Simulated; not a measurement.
# BN: energies, forces and stress near the listed structure

How do energy, forces, pressure and gap of BN change under random distortions, further strains and shifts, swapped elements, other functionals? Each case is one self-consistent run.

Method: DFT PBE, scalar-relativistic, plane waves, PAW.

2 further runs of the same task are left out: 1 that didn't finish, 1 set aside as unsound or not needed.

## 1. The system as given

It takes space group P6_3/mmc (No. 194, hexagonal). Conventional cell: a = 2.504 Å, b = 2.504 Å, c = 6.661 Å, α = 90.00°, β = 90.00°, γ = 120.00°. B (site symmetry -6m2) has 3 N at 1.45 Å as nearest neighbours. N (site symmetry -6m2) is surrounded by 3 B at 1.45 Å.

As a file:

```cif
data_structure
_symmetry_space_group_name_H-M 'P 1'
_symmetry_Int_Tables_number 1
_cell_length_a 2.5040
_cell_length_b 2.5040
_cell_length_c 6.6612
_cell_angle_alpha 90.000
_cell_angle_beta 90.000
_cell_angle_gamma 120.000
_cell_volume 36.17
loop_
_atom_site_label
_atom_site_type_symbol
_atom_site_fract_x
_atom_site_fract_y
_atom_site_fract_z
_atom_site_occupancy
B1 B 0.33333 0.66667 0.25000 1
B2 B 0.66667 0.33333 0.75000 1
N1 N 0.33333 0.66667 0.75000 1
N2 N 0.66667 0.33333 0.25000 1
```

The structure comes from the Crystallography Open Database.

## 2. Another functional, on a distorted cell: PBEsol

What differs from the listed cell: strain xx, yy, zz, yz, xz, xy = -1.7, -1.7, -1.7, +0.0, +0.0, +0.0 %.

input.yaml reads:

```yaml
crystal:
  lattice:
    - [2.4622501626, 0.0, 0.0]
    - [-1.2311250813, 2.1323711913, 0.0]
    - [0.0, 0.0, 6.550157796]
  atoms:
    - { symbol: B, position: [0.3333333333, 0.6666666667, 0.25] }
    - { symbol: B, position: [0.6666666667, 0.3333333333, 0.75] }
    - { symbol: "N", position: [0.3333333333, 0.6666666667, 0.75] }
    - { symbol: "N", position: [0.6666666667, 0.3333333333, 0.25] }
basis:
  ecutwfc: 420
kpoints:
  mp_grid: { grid: [12, 12, 4] }
hamiltonian:
  xc: pbesol
scf:
  occupations: { method: gaussian, width: 0.02 }
output:
  forces: true
  stress: true
  eigenvalues: true
```

The run is started by

```
$ dft run input.yaml --threads 1 --pin off --max-ram 1331MiB --backend cpu --events-out ev --progress --plain --runs-dir out
```

The program printed, shortened:

```text
Warning: RAYON_NUM_THREADS=1 ignored (pool sized by the plan → 1); use --threads N
[...]
Pseudopotentials: kind: paw
Pseudopotential: B, paw, valence charge 3, recommended cutoff 420 eV (normal), B.paw
Pseudopotential: N, paw, valence charge 5, recommended cutoff 420 eV (normal), N.paw
Functional definition: PBEsol
[...]
Crystal: 4 atoms, lattice volume = 34.391 Å³
Basis set: ecut = 420 eV, 651 PW (Γ), exchange–correlation on 36×36×90 points (8 copies of the dense FFT grid, shifted against one another)
Bands: 12, of which v1, the nominal top of the filled ones, is band 8 counted from 1 (7 counted from 0)
Symmetry: 24 space group operations
Space group: P63/mmc (ITA 194), of the structure as read, at distance tolerance 3.3e-5 Å
k-points: 57 of 576
[...]
SCF iter   1: F=—  HF=-1067.483857 eV  |F-HF|=—  |Δ(HF+E_count)|=         —  Δρ=8.39e-3  dr2=2.27e-2  ethr=1.77e-3  ⟨swp⟩=6.3  Hψ=4267  notcnv=0
[...]
SCF iter   6: F=-1067.477627 eV  HF=-1067.477627 eV  |F-HF|=9.42e-10  |Δ(HF+E_count)|=   4.06e-8  Δρ=1.30e-6  dr2=3.34e-10  ethr=2.53e-10  ⟨swp⟩=2.5  Hψ=2577  notcnv=0
[...]
SCF converged after 6 iterations
Free energy (F): -1067.477627 eV
[...]
E sigma→0 (E₀):  -1067.477627 eV
Fermi energy:    7.225011 eV
[...]
--- Forces (eV/Å), atoms counted from 1 ---
  atom   1  B     -0.00000000    -0.00000000     0.00000000
  atom   2  B      0.00000000     0.00000000     0.00000000
  atom   3  N     -0.00000000    -0.00000000     0.00000000
  atom   4  N      0.00000000     0.00000000     0.00000000
[...]
--- Stress (GPa, compression-positive) ---
       20.107608       0.000000       0.000000
        0.000000      20.107608       0.000000
        0.000000       0.000000       1.357953
  P = ⅓ Tr σ = 13.8577 GPa (138.577 kbar)
--- Band table (eV; the first three rows and the last of 57) ---
  k-point 0: bands = ["-12.9642", "-12.6328", "-1.4979", "0.7903", "3.8643", "3.8643", "3.9034", "3.9034", "10.2392", "15.6161", "17.0561", "17.0561"]
[...]
```

It took 2.6 s on 1 thread of an x86-64 CPU, shared host; peak memory 0.32 GiB.

## 3. A run with other settings

Changes to input.yaml since step 2:

```diff
@@ -16,7 +16,12 @@
   xc: pbesol
+  pseudopotentials: { kind: nc }
 scf:
   occupations: { method: gaussian, width: 0.02 }
+  max_iter: 100
 output:
   forces: true
+  eigenvalues: true
   stress: true
-  eigenvalues: true
+magnetization:
+  spin_polarized: true
+  spin_orbit: true
```

The run is started by

```
$ dft run input.yaml --threads 1 --pin off --max-ram 1331MiB --backend cpu --events-out ev --progress --plain --runs-dir out
```

The program printed:

```text
Error: 2 input errors — fix all and re-run
  1. inconsistent input (magnetization.spin_orbit, magnetization.noncollinear): true requires noncollinear: true — spin–orbit coupling acts on 2-spinor wavefunctions; set both flags
  2. inconsistent input (magnetization.spin_orbit, hamiltonian.pseudopotentials.kind): true requires a fully-relativistic hamiltonian.pseudopotentials.kind (nc_fr or paw_fr), or kind: all_electron without datasets and paw, which then solves Dirac's equation on LAPW. paw_fr resolves this project's PAW files (source: dft) by j as it reads them
```

Wall time 0.03 s (1 thread, shared host); peak memory 0.05 GiB.

## 4. Diagnosis

Nothing was computed: the input was turned down at the start. It says: «2 input errors — fix all and re-run 1. inconsistent input (magnetization.spin_orbit, magnetization.noncollinear): true requires noncollinear: true — spin–orbit coupling acts on 2-spinor wavefunctions; set both flags»

The suspect setting: magnetization.spin_orbit is true. Spin-orbit coupling was asked of a set-up that can't carry it.

The cure: delete magnetization.spin_orbit (the default then holds).

## 5. Random moves and strain, cell strained

The change: strain xx, yy, zz, yz, xz, xy = +5.6, +1.8, +3.4, +1.3, -0.2, -1.7 %; atoms moved by 0.03 Å root mean square, at most 0.04 Å.

input.yaml reads:

```yaml
crystal:
  lattice:
    - [2.6437394813, -0.0431437771, -0.0057842208]
    - [-1.3592333477, 2.2283883861, 0.0300419862]
    - [-0.015387372, 0.083398224, 6.887480964]
  atoms:
    - { symbol: B, position: [0.3201962004, 0.6618062098, 0.2484327148] }
    - { symbol: B, position: [0.6828697651, 0.3434231622, 0.7471626734] }
    - { symbol: "N", position: [0.3341830048, 0.6611375512, 0.7504128385] }
    - { symbol: "N", position: [0.6627510298, 0.3336330768, 0.2539917733] }
basis:
  ecutwfc: 420
kpoints:
  mp_grid: { grid: [12, 12, 4] }
hamiltonian:
  xc: pbe
scf:
  occupations: { method: gaussian, width: 0.02 }
output:
  forces: true
  stress: true
  eigenvalues: true
```

The run is started by

```
$ dft run input.yaml --threads 1 --pin off --max-ram 1331MiB --backend cpu --events-out ev --progress --plain --runs-dir out
```

The program printed, shortened:

```text
Warning: RAYON_NUM_THREADS=1 ignored (pool sized by the plan → 1); use --threads N
[...]
Pseudopotentials: kind: paw
Pseudopotential: B, paw, valence charge 3, recommended cutoff 420 eV (normal), B.paw
Pseudopotential: N, paw, valence charge 5, recommended cutoff 420 eV (normal), N.paw
Functional definition: PBE
[...]
Crystal: 4 atoms, lattice volume = 40.166 Å³
Basis set: ecut = 420 eV, 805 PW (Γ), exchange–correlation on 36×36×96 points (8 copies of the dense FFT grid, shifted against one another)
Bands: 12, of which v1, the nominal top of the filled ones, is band 8 counted from 1 (7 counted from 0)
Symmetry: 1 space group operations
Space group: P1 (ITA 1), of the structure as read, at distance tolerance 3.4e-5 Å
k-points: 292 of 576 (time reversal used)
[...]
SCF iter   1: F=—  HF=-1084.455269 eV  |F-HF|=—  |Δ(HF+E_count)|=         —  Δρ=2.33e-3  dr2=1.00e-3  ethr=1.77e-3  ⟨swp⟩=6.2  Hψ=21865  notcnv=0
[...]
SCF iter   6: F=-1084.456472 eV  HF=-1084.456472 eV  |F-HF|=2.00e-8  |Δ(HF+E_count)|=   5.53e-7  Δρ=5.51e-6  dr2=3.57e-9  ethr=6.25e-10  ⟨swp⟩=5.4  Hψ=16558  notcnv=0
[...]
SCF converged after 6 iterations
Free energy (F): -1084.456472 eV
[...]
E sigma→0 (E₀):  -1084.456472 eV
Fermi energy:    5.803734 eV
[...]
--- Forces (eV/Å), atoms counted from 1 ---
  atom   1  B      0.62342332     0.23985860     0.50088371
  atom   2  B     -0.76457711    -0.91407635     0.26865451
  atom   3  N      0.76688181     0.90869551    -0.25859711
  atom   4  N     -0.62573156    -0.23447017    -0.51093305
[...]
--- Stress (GPa, compression-positive) ---
      -37.443469      10.716484       0.198018
       10.716503     -18.548000      -0.316814
        0.198020      -0.316824       1.592721
  P = ⅓ Tr σ = -18.1329 GPa (-181.329 kbar)
--- Band table (eV; the first three rows and the last of 292) ---
  k-point 0: bands = ["-13.3737", "-13.1434", "-1.7879", "0.0540", "1.9315", "2.1538", "2.5733", "2.7952", "8.7311", "13.0190", "13.3208", "13.7907"]
[...]
```

It took 22 s on 1 thread of an x86-64 CPU, shared host; peak memory 0.46 GiB.

## 6. Variant: mp_grid.grid [10, 10, 3], mp_grid.shift [0.5, 0.5, 0.5], ecutwfc left out

Changes to input.yaml since step 5:

```diff
@@ -10,6 +10,4 @@
     - { symbol: "N", position: [0.6627510298, 0.3336330768, 0.2539917733] }
-basis:
-  ecutwfc: 420
 kpoints:
-  mp_grid: { grid: [12, 12, 4] }
+  mp_grid: { grid: [10, 10, 3], shift: [0.5, 0.5, 0.5] }
 hamiltonian:
@@ -20,3 +18,3 @@
   forces: true
+  eigenvalues: true
   stress: true
-  eigenvalues: true
```

The run is started by

```
$ dft run input.yaml --threads 1 --pin off --max-ram 1331MiB --backend cpu --events-out ev --progress --plain --runs-dir out
```

The program printed, shortened:

```text
Warning: RAYON_NUM_THREADS=1 ignored (pool sized by the plan → 1); use --threads N
[...]
Pseudopotentials: kind: paw
Pseudopotential: B, paw, valence charge 3, recommended cutoff 420 eV (normal), B.paw
Pseudopotential: N, paw, valence charge 5, recommended cutoff 420 eV (normal), N.paw
Functional definition: PBE
[...]
Crystal: 4 atoms, lattice volume = 40.166 Å³
Basis set: ecut = 420 eV, 805 PW (Γ), exchange–correlation on 36×36×96 points (8 copies of the dense FFT grid, shifted against one another)
Bands: 12, of which v1, the nominal top of the filled ones, is band 8 counted from 1 (7 counted from 0)
Symmetry: 1 space group operations
Space group: P1 (ITA 1), of the structure as read, at distance tolerance 3.4e-5 Å
k-points: 150 of 300 (time reversal used)
[...]
SCF iter   1: F=—  HF=-1084.455277 eV  |F-HF|=—  |Δ(HF+E_count)|=         —  Δρ=2.33e-3  dr2=1.00e-3  ethr=1.77e-3  ⟨swp⟩=6.2  Hψ=11234  notcnv=0
[...]
SCF iter   6: F=-1084.456486 eV  HF=-1084.456486 eV  |F-HF|=2.02e-8  |Δ(HF+E_count)|=   5.77e-7  Δρ=5.58e-6  dr2=3.66e-9  ethr=6.25e-10  ⟨swp⟩=5.4  Hψ=8473  notcnv=0
[...]
SCF converged after 6 iterations
Free energy (F): -1084.456486 eV
[...]
E sigma→0 (E₀):  -1084.456486 eV
Fermi energy:    5.852780 eV
[...]
--- Forces (eV/Å), atoms counted from 1 ---
  atom   1  B      0.62340947     0.23985391     0.50084706
  atom   2  B     -0.76456018    -0.91405835     0.26864477
  atom   3  N      0.76686279     0.90868071    -0.25858930
  atom   4  N     -0.62571581    -0.23446820    -0.51089426
[...]
--- Stress (GPa, compression-positive) ---
      -37.443399      10.715278       0.198198
       10.715297     -18.549631      -0.316335
        0.198200      -0.316345       1.594209
  P = ⅓ Tr σ = -18.1329 GPa (-181.329 kbar)
--- Band table (eV; the first three rows and the last of 150) ---
  k-point 0: bands = ["-13.2178", "-13.0200", "-1.4988", "0.0832", "1.5490", "1.6883", "2.2176", "2.3515", "9.2321", "12.6542", "13.4958", "14.0528"]
[...]
```

Wall time 12 s (1 thread of an x86-64 CPU, shared host); peak memory 0.38 GiB.

| run | ending | energy change | pressure (GPa) | gap (eV) | force (eV/Å) | cycles | time |
| --- | --- | --- | --- | --- | --- | --- | --- |
| step 5 | converged | 0 | -18.1 | 3.96 | 1.22 | 6 | 22 s |
| variant | converged | 0.0 meV/atom | -18.1 | 4.07 | 1.22 | 6 | 12 s |

Changing the k-point mesh moves the energy by 0.0 meV/atom, and the gap on the mesh goes from 3.96 to 4.07 eV. Sampling errors of the energy have no fixed sign. A gap read on a mesh depends on which points the mesh holds, and a coarse mesh shifts the density too. Cost: 12 s against 22 s.

## 7. Forces of step 5

Sizes of the forces (eV/Å): B1 0.83, B2 1.22, N3 1.22, N4 0.84.

(Continued in part 2 of 2.)
